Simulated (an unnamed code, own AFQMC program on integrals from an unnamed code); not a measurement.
**TiNH₂F₂ (quartet): AFQMC on the coupled-cluster ladder as a fragment species, def2-TZVP**

Aim: compute TiNH₂F₂ (quartet) with auxiliary-field quantum Monte Carlo on the same integrals as coupled cluster, and set the energies side by side.

Computed with the unnamed code, Gaussian basis, and an in-house AFQMC program on its integrals; all values are calculated. Level: def2-TZVP, frozen cores.

To be run: PBE (unrestricted); r2SCAN (unrestricted); CCSD(T) on UHF; PBE0 (unrestricted); B3LYP (unrestricted); CCSD(T) on UHF; wB97M-V (unrestricted); B2PLYP (unrestricted); CCSD(T) on UHF; Phaseless AFQMC, CISD trial on UHF.

20 further runs of the same task are left out: 2 that didn't finish, 18 set aside as unsound or not needed.

**1. The geometry**

The geometry is a PBE0/def2-SVP stationary point (not a proven minimum).

6 atoms, charge 0, spin multiplicity 4.

Atoms are counted from 1 here; the program's logs count them from 0.

Bond lengths: N1–Ti2 2.224 Å, N1–H5 1.030 Å, N1–H6 1.029 Å, Ti2–F3 1.798 Å, Ti2–F4 1.798 Å. Angles: Ti2–N1–H5 126.5°, Ti2–N1–H6 126.5°, H5–N1–H6 107.0°, N1–Ti2–F3 109.6°, N1–Ti2–F4 109.5°, F3–Ti2–F4 141.0°.

**2. PBE (unrestricted)**

File in.yaml:

```yaml
crystal:
  periodic: [false, false, false]
  atoms:
    - {symbol: N, position_ang: [-0.745821, 1.026982, 0.312184]}
    - {symbol: Ti, position_ang: [0.414784, -0.535766, -0.764040]}
    - {symbol: F, position_ang: [-0.685332, -1.869302, -1.258571]}
    - {symbol: F, position_ang: [2.143287, -0.047367, -0.847962]}
    - {symbol: H, position_ang: [-1.208440, 1.844415, -0.109327]}
    - {symbol: H, position_ang: [-0.921179, 1.070437, 1.325516]}
basis:
  gaussian: {orbitals: def2-TZVP}
magnetization: {spin_polarized: true, initial_magnetization: 3}
hamiltonian: {xc: {name: PBE}}
output: {orbitals: {seedname: orbitals}}
```

Launch:

```console
$ dft run in.yaml --threads 2 --pin off --events-out ev --progress --plain --max-ram 11520MiB --backend cpu
```

The program printed:

```text
Functional definition: PBE
  name "PBE"
  cite "Perdew, Burke & Ernzerhof, Phys. Rev. Lett. 77, 3865 (1996) doi:10.1103/PhysRevLett.77.3865"
  parent pbe
  parameter kappa = 0.804
  parameter beta = 0.06672455060314922
  exchange = pbe_x(kappa = kappa, mu = beta*pi^2/3)
  correlation = pbe_c(beta = beta)
968 factors; their error is unknown
mean field evaluation 1: about -30054.5469 eV, gradient 4.9e1 eV
mean field evaluation 2: about -30014.0472 eV, gradient 1.0e2 eV
mean field evaluation 4: about -30063.0907 eV, gradient 7.1e0 eV
mean field evaluation 8: about -30063.3036 eV, gradient 2.0e-1 eV
mean field evaluation 16: about -30063.2918 eV, gradient 1.6e-3 eV
mean field evaluation 32: about -30063.1425 eV, gradient 1.7e0 eV
mean field -30063.29176964 eV, -1104.8055949033 hartree, gradient 3.2e-5 eV, S^2 3.755630; 6 other end points of the search recorded, 0 dependent functions left out
reference -30063.29184140 eV, -1104.8055975402 hartree; 26, 23 occupied and 124, 127 virtual orbitals, 968 factors
Total energy: -30063.29184140 eV, -1104.8055975402 hartree
```

Run time: 4.8 s. Hardware: 2 threads of AMD EPYC 7R13 (Zen 3), shared host; peak memory 6.1 GiB.

From the report: ⟨S²⟩ of the determinant 3.756 (pure quartet: 3.75).

**3. r2SCAN (unrestricted)**

Changes to in.yaml since step 2:

```diff
@@ -12,3 +12,2 @@
 magnetization: {spin_polarized: true, initial_magnetization: 3}
-hamiltonian: {xc: {name: PBE}}
-output: {orbitals: {seedname: orbitals}}
+hamiltonian: {xc: {name: r2SCAN}}
```

Launched as before.

The program printed:

```text
Functional definition: r2SCAN
  name "r2SCAN"
  cite "Furness, Kaplan, Ning, Perdew & Sun, J. Phys. Chem. Lett. 11, 8208 (2020) doi:10.1021/acs.jpclett.0c02405"
  cite "Furness, Kaplan, Ning, Perdew & Sun, J. Phys. Chem. Lett. 11, 9248 (2020) doi:10.1021/acs.jpclett.0c03077"
  parent r2scan
  parameter k0 = 0.174
  parameter k1 = 0.065
  parameter a1 = 4.9479
  exchange = r2scan_x(k0 = k0, k1 = k1, a1 = a1)
  correlation = r2scan_c
968 factors; their error is unknown
mean field evaluation 1: about -30064.9003 eV, gradient 4.6e1 eV
mean field evaluation 2: about -30042.3798 eV, gradient 8.4e1 eV
mean field evaluation 4: about -30072.3151 eV, gradient 7.5e0 eV
mean field evaluation 8: about -30072.5306 eV, gradient 1.1e-1 eV
mean field evaluation 16: about -30072.5216 eV, gradient 2.9e-3 eV
mean field evaluation 32: about -30072.3600 eV, gradient 1.6e0 eV
mean field -30072.52159345 eV, -1105.1447846722 hartree, gradient 4.0e-5 eV, S^2 3.759319; 4 other end points of the search recorded, 0 dependent functions left out
reference -30072.52162319 eV, -1105.1447857651 hartree; 26, 23 occupied and 124, 127 virtual orbitals, 968 factors
Total energy: -30072.52162319 eV, -1105.1447857651 hartree
```

Run time: 8 s. Hardware: 2 threads of AMD EPYC 7R13 (Zen 3), shared host; peak memory 6.1 GiB.

From the report: ⟨S²⟩ of the determinant 3.759 (pure quartet: 3.75).

**4. CCSD(T) on UHF**

Changes to in.yaml since step 3:

```diff
@@ -12,2 +12,2 @@
 magnetization: {spin_polarized: true, initial_magnetization: 3}
-hamiltonian: {xc: {name: r2SCAN}}
+correlation: {method: ccsd_t, electrons: outside_noble_gas, hamiltonian_folder: ham}
```

Launch:

```console
$ dft run in.yaml --threads 2 --pin off --events-out ev --progress --plain --max-ram 34560MiB --backend cuda --devices 0, --max-vram 37GiB
```

The program printed:

```text
Functional definition: HF
  name "HF"
  cite "Fock, Z. Phys. 61, 126 (1930) doi:10.1007/BF01340294"
  parent pbe
  exchange = exact_x
  correlation = 0
1115 factors; integrals over basis functions are off by at most 1.5e-3 eV
mean field evaluation 1: about -30011.8134 eV, gradient 3.6e1 eV
mean field evaluation 2: about -30011.8207 eV, gradient 3.6e1 eV
mean field evaluation 4: about -30017.5638 eV, gradient 4.1e0 eV
mean field evaluation 8: about -30018.0919 eV, gradient 4.2e-1 eV
mean field evaluation 16: about -30018.1094 eV, gradient 3.0e-6 eV
mean field evaluation 32: about -30018.0948 eV, gradient 2.5e-1 eV
mean field evaluation 64: about -30018.1084 eV, gradient 1.1e-1 eV
mean field evaluation 96: about -30016.8032 eV, gradient 3.3e0 eV
mean field evaluation 128: about -30014.8478 eV, gradient 3.7e0 eV
mean field evaluation 160: about -30017.4227 eV, gradient 2.3e-1 eV
mean field evaluation 192: about -30017.3782 eV, gradient 2.1e0 eV
mean field evaluation 224: about -30016.9371 eV, gradient 1.3e-1 eV
mean field evaluation 256: about -30017.2436 eV, gradient 9.9e-4 eV
mean field evaluation 288: about -30012.7427 eV, gradient 1.9e1 eV
mean field evaluation 320: about -30016.0689 eV, gradient 4.6e0 eV
mean field evaluation 352: about -30011.1657 eV, gradient 3.4e1 eV
mean field evaluation 384: about -30015.6231 eV, gradient 3.1e-4 eV
mean field -30018.10938778 eV, -1103.1451729957 hartree, gradient 3.0e-6 eV, S^2 3.762739; 17 other end points of the search recorded, 0 dependent functions left out
determinant -30018.10938778 eV, -1103.1451729957 hartree, with singles and doubles -30039.27136521 eV, -1103.9228613219 hartree
determinant -30017.41758109 eV, -1103.1197495687 hartree, with singles and doubles -30038.30713525 eV, -1103.8874265244 hartree
determinant -30017.24364732 eV, -1103.1133576207 hartree, with singles and doubles -30038.20855081 eV, -1103.8838036131 hartree
determinant -30017.04273297 eV, -1103.1059741545 hartree, with singles and doubles -30037.99261197 eV, -1103.8758680072 hartree
determinant -30016.92225725 eV, -1103.1015467534 hartree, with singles and doubles -30038.02386811 eV, -1103.8770166492 hartree
determinant -30016.73866372 eV, -1103.0947998154 hartree, with singles and doubles -30037.70217266 eV, -1103.8651945594 hartree
determinant -30015.62312111 eV, -1103.0538043808 hartree, with singles and doubles -30036.52025905 eV, -1103.8217600356 hartree
determinant -30015.06812100 eV, -1103.0334085030 hartree, with singles and doubles -30036.29067992 eV, -1103.8133231581 hartree
12 core orbitals not correlated: weight in the atoms' cores, before any rotation towards them, 0.926 or more for the frozen orbitals, at most 0.069 for the correlated occupied ones
reference -30018.10938778 eV, -1103.1451729957 hartree; 14, 11 occupied and 124, 127 virtual orbitals, 1115 factors
second order -20.66026775 eV of doubles, -0.00000000 eV of singles
cycle   1  -21.13618170 eV  change    -2.3e0 eV  update   3.8e-2
cycle   2  -21.20460144 eV  change   -6.8e-2 eV  update   1.4e-2
cycle   3  -21.20983272 eV  change   -5.2e-3 eV  update   9.4e-3
cycle   4  -21.21930515 eV  change   -9.5e-3 eV  update   4.4e-3
cycle   5  -21.21986669 eV  change   -5.6e-4 eV  update   2.0e-3
cycle   6  -21.22226839 eV  change   -2.4e-3 eV  update   1.2e-3
cycle   7  -21.22274853 eV  change   -4.8e-4 eV  update   8.0e-4
cycle   8  -21.22282403 eV  change   -7.6e-5 eV  update   5.6e-4
cycle   9  -21.22294594 eV  change   -1.2e-4 eV  update   3.7e-4
cycle  10  -21.22305457 eV  change   -1.1e-4 eV  update   2.1e-4
cycle  11  -21.22322035 eV  change   -1.7e-4 eV  update   1.1e-4
cycle  12  -21.22325269 eV  change   -3.2e-5 eV  update   5.4e-5
cycle  13  -21.22326180 eV  change   -9.1e-6 eV  update   3.2e-5
cycle  14  -21.22323907 eV  change    2.3e-5 eV  update   2.1e-5
perturbative correction -0.68159155 eV, -0.0250480276 hartree
Total energy: -30040.01421841 eV, -1103.9501606735 hartree
```

It took 18 s on 1 × NVIDIA H100 80GB HBM3 with 2 threads of AMD EPYC 7R13 (Zen 3), shared host; peak host memory 6.1 GiB.

From the report: ⟨S²⟩ of the determinant 3.763 (pure quartet: 3.75); correlation -21.9048 eV; T1 0.021; largest double amplitude 0.05.

This run also writes the integrals to the folder ham.

**5. PBE0 (unrestricted)**

Changes to in.yaml since step 4:

```diff
@@ -12,2 +12,3 @@
 magnetization: {spin_polarized: true, initial_magnetization: 3}
-correlation: {method: ccsd_t, electrons: outside_noble_gas, hamiltonian_folder: ham}
+hamiltonian: {xc: {name: PBE0}}
+output: {orbitals: {seedname: orbitals}}
```

Launch:

```console
$ dft run in.yaml --threads 2 --pin off --events-out ev --progress --plain --max-ram 11520MiB --backend cpu
```

The program printed:

```text
Functional definition: PBE0
  name "PBE0"
  cite "Adamo & Barone, J. Chem. Phys. 110, 6158 (1999) doi:10.1063/1.478522"
  cite "Perdew, Burke & Ernzerhof, Phys. Rev. Lett. 77, 3865 (1996) doi:10.1103/PhysRevLett.77.3865"
  parent pbe
  parameter a = 0.25
  parameter kappa = 0.804
  parameter beta = 0.06672455060314922
  exchange = (1 - a)*pbe_x(kappa = kappa, mu = beta*pi^2/3) + a*exact_x
  correlation = pbe_c(beta = beta)
1021 factors; their error is unknown
mean field evaluation 1: about -30058.3391 eV, gradient 4.1e1 eV
mean field evaluation 2: about -30052.3143 eV, gradient 6.3e1 eV
mean field evaluation 4: about -30063.6439 eV, gradient 2.5e0 eV
mean field evaluation 8: about -30063.8250 eV, gradient 2.1e-1 eV
mean field evaluation 16: about -30063.8255 eV, gradient 5.7e-4 eV
mean field evaluation 32: about -30063.7148 eV, gradient 1.3e0 eV
mean field -30063.82545828 eV, -1104.8252075989 hartree, gradient 1.8e-5 eV, S^2 3.756510; 6 other end points of the search recorded, 0 dependent functions left out
reference -30063.82550964 eV, -1104.8252094866 hartree; 26, 23 occupied and 124, 127 virtual orbitals, 1021 factors
Total energy: -30063.82550964 eV, -1104.8252094866 hartree
```

It took 6 s on 2 threads of AMD EPYC 7R13 (Zen 3), shared host; peak memory 6.1 GiB.

From the report: ⟨S²⟩ of the determinant 3.757 (pure quartet: 3.75).

**6. B3LYP (unrestricted)**

Changes to in.yaml since step 5:

```diff
@@ -12,3 +12,2 @@
 magnetization: {spin_polarized: true, initial_magnetization: 3}
-hamiltonian: {xc: {name: PBE0}}
-output: {orbitals: {seedname: orbitals}}
+hamiltonian: {xc: {name: B3LYP}}
```

Same command.

The program printed:

```text
Functional definition: B3LYP
  name "B3LYP"
  cite "Stephens, Devlin, Chabalowski & Frisch, J. Phys. Chem. 98, 11623 (1994) doi:10.1021/j100096a001"
  cite "Becke, Phys. Rev. A 38, 3098 (1988) doi:10.1103/PhysRevA.38.3098"
  cite "Lee, Yang & Parr, Phys. Rev. B 37, 785 (1988) doi:10.1103/PhysRevB.37.785"
  cite "Vosko, Wilk & Nusair, Can. J. Phys. 58, 1200 (1980) doi:10.1139/p80-159"
  parameter a0 = 0.2
  parameter ax = 0.72
  parameter ac = 0.81
  exchange = (1 - a0 - ax)*slater_x + ax*b88_x + a0*exact_x
  correlation = (1 - ac)*vwn_rpa_c + ac*lyp_c
1018 factors; their error is unknown
mean field evaluation 1: about -30070.2431 eV, gradient 4.5e1 eV
mean field evaluation 2: about -30060.2411 eV, gradient 7.4e1 eV
mean field evaluation 4: about -30076.6851 eV, gradient 3.4e0 eV
mean field evaluation 8: about -30076.7477 eV, gradient 1.2e-1 eV
mean field evaluation 16: about -30076.8632 eV, gradient 7.7e-4 eV
mean field evaluation 32: about -30076.2205 eV, gradient 4.8e0 eV
mean field -30076.86318395 eV, -1105.3043351799 hartree, gradient 3.1e-5 eV, S^2 3.755131; 6 other end points of the search recorded, 0 dependent functions left out
reference -30076.86346527 eV, -1105.3043455184 hartree; 26, 23 occupied and 124, 127 virtual orbitals, 1018 factors
Total energy: -30076.86346527 eV, -1105.3043455184 hartree
```

It took 6.5 s on 2 threads of AMD EPYC 7R13 (Zen 3), shared host; peak memory 6.1 GiB.

From the report: ⟨S²⟩ of the determinant 3.755 (pure quartet: 3.75).

**7. CCSD(T) on UHF**

Changes to in.yaml since step 6:

```diff
@@ -10,4 +10,4 @@
 basis:
-  gaussian: {orbitals: def2-TZVP}
+  gaussian: {orbitals: def2-TZVPP}
 magnetization: {spin_polarized: true, initial_magnetization: 3}
-hamiltonian: {xc: {name: B3LYP}}
+correlation: {method: ccsd_t, electrons: outside_noble_gas}
```

Launch:

```console
$ dft run in.yaml --threads 2 --pin off --events-out ev --progress --plain --max-ram 34560MiB --backend cuda --devices 0, --max-vram 37GiB
```

The program printed:

```text
Functional definition: HF
  name "HF"
  cite "Fock, Z. Phys. 61, 126 (1930) doi:10.1007/BF01340294"
  parent pbe
  exchange = exact_x
  correlation = 0
1211 factors; integrals over basis functions are off by at most 8.7e-4 eV
mean field evaluation 1: about -30011.9491 eV, gradient 3.6e1 eV
mean field evaluation 2: about -30011.9620 eV, gradient 3.6e1 eV
mean field evaluation 4: about -30017.7287 eV, gradient 4.2e0 eV
mean field evaluation 8: about -30018.2487 eV, gradient 5.0e-1 eV
mean field evaluation 16: about -30018.2656 eV, gradient 3.5e-6 eV
mean field evaluation 32: about -30018.2656 eV, gradient 3.9e-2 eV
mean field evaluation 64: about -30018.2636 eV, gradient 1.9e-1 eV
mean field evaluation 96: about -30018.2653 eV, gradient 2.4e-1 eV
mean field evaluation 128: about -30015.0220 eV, gradient 1.6e0 eV
mean field evaluation 160: about -30014.9198 eV, gradient 1.0e-3 eV
mean field evaluation 192: about -30015.2405 eV, gradient 1.0e-3 eV
mean field evaluation 224: about -30016.9157 eV, gradient 2.3e-1 eV
mean field evaluation 256: about -30013.5456 eV, gradient 1.6e1 eV
mean field evaluation 288: about -30017.0961 eV, gradient 2.8e-4 eV
mean field evaluation 320: about -30016.5406 eV, gradient 4.0e0 eV
mean field evaluation 352: about -30015.8094 eV, gradient 1.9e-2 eV
mean field -30018.26563410 eV, -1103.1509149421 hartree, gradient 3.5e-6 eV, S^2 3.763030; 16 other end points of the search recorded, 0 dependent functions left out
determinant -30018.26563410 eV, -1103.1509149421 hartree, with singles and doubles -30039.77951546 eV, -1103.9415354992 hartree
determinant -30017.58915121 eV, -1103.1260546543 hartree, with singles and doubles -30038.83495606 eV, -1103.9068235816 hartree
determinant -30017.40928851 eV, -1103.1194448221 hartree, with singles and doubles -30038.71836611 eV, -1103.9025389800 hartree
determinant -30017.09609638 eV, -1103.1079352235 hartree, with singles and doubles -30038.53497856 eV, -1103.8957996117 hartree
determinant -30016.91301295 eV, -1103.1012070313 hartree, with singles and doubles -30038.23312195 eV, -1103.8847065859 hartree
determinant -30015.24050716 eV, -1103.0397435773 hartree, with singles and doubles -30036.80316413 eV, -1103.8321566052 hartree
determinant -30014.91983576 eV, -1103.0279591208 hartree, with singles and doubles -30036.35647761 eV, -1103.8157411786 hartree
12 core orbitals not correlated: weight in the atoms' cores, before any rotation towards them, 0.926 or more for the frozen orbitals, at most 0.070 for the correlated occupied ones
reference -30018.26563410 eV, -1103.1509149421 hartree; 14, 11 occupied and 159, 162 virtual orbitals, 1211 factors
second order -20.99659590 eV of doubles, -0.00000000 eV of singles
cycle   1  -21.45437602 eV  change    -2.3e0 eV  update   3.9e-2
cycle   2  -21.52534690 eV  change   -7.1e-2 eV  update   1.4e-2
cycle   3  -21.53024339 eV  change   -4.9e-3 eV  update   9.5e-3
cycle   4  -21.53960545 eV  change   -9.4e-3 eV  update   4.4e-3
cycle   5  -21.54015179 eV  change   -5.5e-4 eV  update   2.1e-3
cycle   6  -21.54237509 eV  change   -2.2e-3 eV  update   1.2e-3
cycle   7  -21.54277822 eV  change   -4.0e-4 eV  update   7.7e-4
cycle   8  -21.54283749 eV  change   -5.9e-5 eV  update   5.3e-4
cycle   9  -21.54287856 eV  change   -4.1e-5 eV  update   3.6e-4
cycle  10  -21.54298433 eV  change   -1.1e-4 eV  update   2.1e-4
cycle  11  -21.54314458 eV  change   -1.6e-4 eV  update   1.1e-4
cycle  12  -21.54317590 eV  change   -3.1e-5 eV  update   5.0e-5
cycle  13  -21.54318530 eV  change   -9.4e-6 eV  update   2.6e-5
perturbative correction -0.71729847 eV, -0.0263602326 hartree
Total energy: -30040.52611788 eV, -1103.9689726322 hartree
```

Run time: 16 s. Hardware: 1 × NVIDIA H100 80GB HBM3 with 2 threads of AMD EPYC 7R13 (Zen 3), shared host; peak host memory 6.1 GiB.

From the report: ⟨S²⟩ of the determinant 3.763 (pure quartet: 3.75); correlation -22.2605 eV; T1 0.022; largest double amplitude 0.06.

**8. wB97M-V (unrestricted)**

Changes to in.yaml since step 7:

```diff
@@ -10,4 +10,5 @@
 basis:
-  gaussian: {orbitals: def2-TZVPP}
+  gaussian: {orbitals: def2-TZVP}
 magnetization: {spin_polarized: true, initial_magnetization: 3}
-correlation: {method: ccsd_t, electrons: outside_noble_gas}
+hamiltonian: {xc: {name: wB97M-V}}
+output: {orbitals: {seedname: orbitals}}
```

Launch:

```console
$ dft run in.yaml --threads 2 --pin off --events-out ev --progress --plain --max-ram 11520MiB --backend cpu
```

The program printed:

```text
Functional definition: wB97M-V
  name "wB97M-V"
  cite "Mardirossian & Head-Gordon, J. Chem. Phys. 144, 214110 (2016) doi:10.1063/1.4952647"
  cite "Becke, J. Chem. Phys. 107, 8554 (1997) doi:10.1063/1.475007"
  cite "Vydrov & Van Voorhis, J. Chem. Phys. 133, 244103 (2010) doi:10.1063/1.3521275"
  # Of w^i u^j: cxij and so on, Table III.
  parameter omega = 0.3/bohr
  parameter cx = 0.15
  parameter cx01 = 1.007
  parameter cx10 = 0.259
  parameter css00 = 0.443
  parameter css04 = -1.437
  parameter css10 = -4.535
  parameter css20 = -3.390
  parameter css43 = 4.278
  parameter cos00 = 1.000
  parameter cos10 = 1.358
  parameter cos20 = 2.924
  parameter cos21 = -8.812
  parameter cos60 = -1.390
  parameter cos61 = 9.142
  parameter b = 6.0
  parameter c = 0.01
  gx(w, u) = 1 - cx + cx01*u + cx10*w
  gss(w, u) = css00 + css04*u^4 + css10*w + css20*w^2 + css43*w^4*u^3
  gos(w, u) = cos00 + cos10*w + (cos20 + cos21*u)*w^2 + (cos60 + cos61*u)*w^6
  exchange = spin_sum(e_x_unif_sr(omega)*gx(b97_w, b97_u_x)) + cx*exact_x_sr(omega) + exact_x_lr(omega)
  correlation = spin_sum(e_c_pw_mod_same_spin*gss(b97_w, b97_u_same))
      + integral(e_c_pw_mod_opposite_spin*gos(b97_w_opposite, b97_u_opposite)) + vv10(b, c)
1006 factors; their error is unknown
217 factors; integrals over basis functions are off by at most 3.8e-5 eV
mean field evaluation 1: about -30067.2575 eV, gradient 3.8e1 eV
mean field evaluation 2: about -30063.3191 eV, gradient 5.8e1 eV
mean field evaluation 4: about -30072.4056 eV, gradient 2.8e0 eV
mean field evaluation 8: about -30072.5130 eV, gradient 2.4e-1 eV
mean field evaluation 16: about -30072.6023 eV, gradient 7.0e-3 eV
mean field evaluation 32: about -30072.6023 eV, gradient 3.1e-5 eV
mean field -30072.60229474 eV, -1105.1477503897 hartree, gradient 3.1e-5 eV, S^2 3.754537; 6 other end points of the search recorded, 0 dependent functions left out
reference -30072.60236376 eV, -1105.1477529260 hartree; 26, 23 occupied and 124, 127 virtual orbitals, 1006 factors
Total energy: -30072.60236376 eV, -1105.1477529260 hartree
```

Wall time 37 s (2 threads of AMD EPYC 7R13 (Zen 3), shared host); peak memory 6.1 GiB.

From the report: ⟨S²⟩ of the determinant 3.755 (pure quartet: 3.75).

**9. B2PLYP (unrestricted)**

Changes to in.yaml since step 8:

```diff
@@ -12,3 +12,3 @@
 magnetization: {spin_polarized: true, initial_magnetization: 3}
-hamiltonian: {xc: {name: wB97M-V}}
-output: {orbitals: {seedname: orbitals}}
+hamiltonian: {xc: {name: B2PLYP}}
+correlation: {electrons: outside_noble_gas}
```

Same command.

The program printed:

```text
Functional definition: B2PLYP
  name "B2PLYP"
  cite "Grimme, J. Chem. Phys. 124, 034108 (2006) doi:10.1063/1.2148954"
  cite "Becke, Phys. Rev. A 38, 3098 (1988) doi:10.1103/PhysRevA.38.3098"
  cite "Lee, Yang & Parr, Phys. Rev. B 37, 785 (1988) doi:10.1103/PhysRevB.37.785"
  parameter a = 0.53
  parameter c = 0.27
  exchange = (1 - a)*b88_x + a*exact_x
  correlation = (1 - c)*lyp_c + c*(mp2_os + mp2_ss)
1115 factors; integrals over basis functions are off by at most 1.5e-3 eV
mean field evaluation 1: about -30053.6380 eV, gradient 3.8e1 eV
mean field evaluation 2: about -30053.6791 eV, gradient 3.8e1 eV
mean field evaluation 4: about -30058.2656 eV, gradient 5.9e0 eV
mean field evaluation 8: about -30058.4922 eV, gradient 7.3e-1 eV
mean field evaluation 16: about -30058.5078 eV, gradient 2.7e-2 eV
mean field evaluation 32: about -30058.5079 eV, gradient 8.3e-5 eV
mean field evaluation 64: about -30058.3684 eV, gradient 1.2e0 eV
mean field -30058.50790760 eV, -1104.6297912157 hartree, gradient 9.2e-6 eV, S^2 3.757251; 6 other end points of the search recorded, 0 dependent functions left out
12 core orbitals not correlated: weight in the atoms' cores, before any rotation towards them, 0.954 or more for the frozen orbitals, at most 0.042 for the correlated occupied ones
reference -30058.50807932 eV, -1104.6297975264 hartree; 14, 11 occupied and 124, 127 virtual orbitals, 1115 factors
second order -25.19542095 eV of doubles, -0.00000000 eV of singles
Total energy: -30065.31084297 eV, -1104.8797944797 hartree
```

It took 13 s on 2 threads of AMD EPYC 7R13 (Zen 3), shared host; peak memory 6.1 GiB.

From the report: ⟨S²⟩ of the determinant 3.757 (pure quartet: 3.75).

[end of part 1 of 2]
